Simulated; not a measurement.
# GaAs (F-43m): projected density of states in Python

Wanted for GaAs (F-43m): a projected density of states.

Program: an electronic-structure code, driven from Python. Level of theory: DFT PBE, plane waves, PAW. These are calculated values, not measurements.

**The experiment to reproduce.**

“Evidence of valence band perturbations in GaAsN/GaAs(001): A combined variable-angle spectroscopic ellipsometry and modulated photoreflectance investigation”, 2008, arxiv:0805.2212 reports, for a bulk crystal of GaAs at 300 K: band gap 1.412 ± 0.01 eV (direct).

The results are compared with them further down.

### 1 The structure

It takes space group F-43m (No. 216, cubic). The conventional cell has a = 5.654 Å, b = 5.654 Å, c = 5.654 Å, α = 90.00°, β = 90.00°, γ = 90.00°. Around Ga (site symmetry -43m) lie 4 As at 2.45 Å. As (site symmetry -43m) is surrounded by 4 Ga at 2.45 Å.

The script holds or builds the structure itself.

### 2 The script

File pdos_gaas.py:

```python
"""Projected density of states of GaAs."""

import warnings

import dft as az
import numpy as np
from pymatgen.core import Lattice, Structure
from pymatgen.io.ase import AseAtomsAdaptor

warnings.simplefilter("ignore", az.DeckWarning)

pmg_structure = Structure(
    Lattice([[0.0, 2.82685, 2.82685], [2.82685, 0.0, 2.82685], [2.82685, 2.82685, 0.0]]),
    ["Ga", "As"],
    [
        [0.0, 0.0, 0.0],
        [0.25, 0.25, 0.25],
    ],
)
system = az.Crystal.from_ase(AseAtomsAdaptor.get_atoms(pmg_structure))

model = (
    system.calculation()
    .functional("pbe")
    .kpoints(6, 6, 6, center="gamma")
    .occupations(az.OccupationsMethod.FIXED)
    .scf(tolerance=1e-10)
    .scf(extra_bands=10)
    .density_of_states(projected=True, energy_step=0.05)
)
result = model.run(threads=1)
r = result.report

dos = result.density_of_states()
energy = np.asarray(dos.energies_ev) - dos.fermi_ev
curves = {}
for site in result.projected_density_of_states().sites:
    for shell in site.shells:
        weight = sum(np.sum(curve.g_bin_mean_per_ev, axis=0) for curve in shell.curves)
        name = f"{site.species} {shell.label}"
        curves[name] = curves.get(name, 0) + weight

print("E-EF   " + " ".join(f"{name:>8s}" for name in curves))
for e in np.arange(-8, 6 + 0.1, 0.5):
    print(f"{e:5.1f}  " + " ".join(f"{np.interp(e, energy, g):8.3f}" for g in curves.values()))
```

### 3 The calls as engine input

The package turns the script's settings into the engine's input:

```yaml
crystal:
  lattice:
    - [0.0, 2.82685, 2.82685]
    - [2.82685, 0.0, 2.82685]
    - [2.82685, 2.82685, 0.0]
  atoms:
    - { symbol: Ga, position: [0.0, 0.0, 0.0] }
    - { symbol: As, position: [0.25, 0.25, 0.25] }
kpoints:
  mp_grid:
    grid: [6, 6, 6]
    shift: [0.0, 0.0, 0.0]
hamiltonian:
  xc: pbe
scf:
  n_extra_bands: 10
  convergence:
    dr2_threshold: 1.0e-10
  occupations:
    method: fixed
output:
  dos:
    de: 0.05
    projected: true
```

### 4 Running it

Command:

```bash
$ python pdos_gaas.py
```

The program printed:

```text
E-EF      Ga 4S    Ga 4P    Ga 3D    As 4S    As 4P    As 3D
 -8.0     0.000    0.000    0.000    0.000    0.000    0.000
 -7.5     0.000    0.000    0.000    0.000    0.000    0.000
 -7.0     0.000    0.000    0.000    0.000    0.000    0.000
 -6.5     1.023    0.089    0.005    0.065    0.890    0.001
 -6.0     0.371    0.088    0.004    0.079    0.412    0.000
 -5.5     0.163    0.042    0.003    0.053    0.202    0.000
 -5.0     0.107    0.031    0.002    0.047    0.148    0.000
 -4.5     0.059    0.018    0.002    0.031    0.090    0.000
 -4.0     0.041    0.012    0.001    0.024    0.065    0.000
 -3.5     0.061    0.455    0.006    0.032    0.784    0.000
 -3.0     0.067    0.397    0.005    0.035    0.710    0.000
 -2.5     0.046    0.512    0.007    0.022    0.966    0.000
 -2.0     0.031    0.491    0.008    0.014    1.052    0.000
 -1.5     0.014    0.401    0.009    0.006    0.997    0.000
 -1.0     0.003    0.172    0.005    0.001    0.521    0.000
 -0.5     0.000    0.073    0.003    0.000    0.293    0.000
  0.0     0.000    0.000    0.000    0.000    0.001    0.000
  0.5     0.000    0.000    0.000    0.000    0.000    0.000
  1.0     0.005    0.001    0.000    0.003    0.001    0.000
  1.5     0.065    0.053    0.000    0.040    0.029    0.000
  2.0     0.219    0.280    0.002    0.120    0.191    0.000
  2.5     0.531    0.659    0.005    0.214    0.635    0.001
  3.0     0.226    0.284    0.002    0.082    0.342    0.000
  3.5     0.208    0.369    0.002    0.111    0.357    0.000
  4.0     0.107    0.600    0.001    0.115    0.261    0.000
  4.5     0.108    1.157    0.003    0.093    0.506    0.001
  5.0     0.040    0.587    0.001    0.022    0.254    0.001
  5.5     0.021    0.668    0.002    0.016    0.301    0.001
  6.0     0.032    0.405    0.001    0.014    0.218    0.000
```

Wall time 3.2 s (1 thread of Arm Neoverse V1, shared host); peak memory 0.41 GiB.

### 5 What the engine kept of the run

From the engine's report, whether the script printed it or not:

```
                                                                  item        value
                                                     SCF cycles in all            7
                                                       k-points solved           16
                                                           plane waves          893
                                                                 bands           24
                                                     valence electrons           28
                                                      free energy (eV)  -8639.81401
                                                      Fermi level (eV)        8.191
lowest empty less highest filled level on the mesh, by band count (eV)        0.514
```

### 6 The density of states that the run wrote

From dos.tsv among the run's results, states per cell in windows of 2 eV from the Fermi level (on a coarse mesh the curve is spiky, and it ends where the bands solved end):

```
from  to  states
 -10  -8    0.00
  -8  -6    1.11
  -6  -4    0.71
  -4  -2    2.50
  -2   0    1.67
   0   2    0.32
   2   4    2.44
   4   6    2.66
   6   8    2.36
```

### 7 Results

```
       quantity                               value
    free energy  -8639.8140 eV (-4319.9070 eV/atom)
gap on the mesh                             0.51 eV
```

In words: On the mesh the gap is 0.51 eV; the true edges may lie between its points. A measured gap of GaAs is 1.412 eV (direct; 300 K; “Evidence of valence band perturbations in GaAsN/GaAs(001): A combined variable-angle spectroscopic ellipsometry and modulated photoreflectance investigation”, 2008, arxiv:0805.2212); the calculated 0.51 eV misses it by -63.6 %. 3 values of this kind are on record (1.412 to 1.51 eV); this one was drawn at random among those near their median, those with a stated uncertainty first. Semilocal functionals underestimate gaps, which is the main cause of such a shortfall; excitons and temperature, left out, lower measured gaps and so can't explain it. The crystal has a gap of about 0.51 eV on the mesh; bins of finite width blur the band edges. Curves are summed over the cell's atoms. Only shells that the potentials hold have channels, so projections don't add up to the total, least of all where a shell is missing (p of most metals); heights and places of peaks move with the mesh. The density of states is complete only as far up as bands were computed.
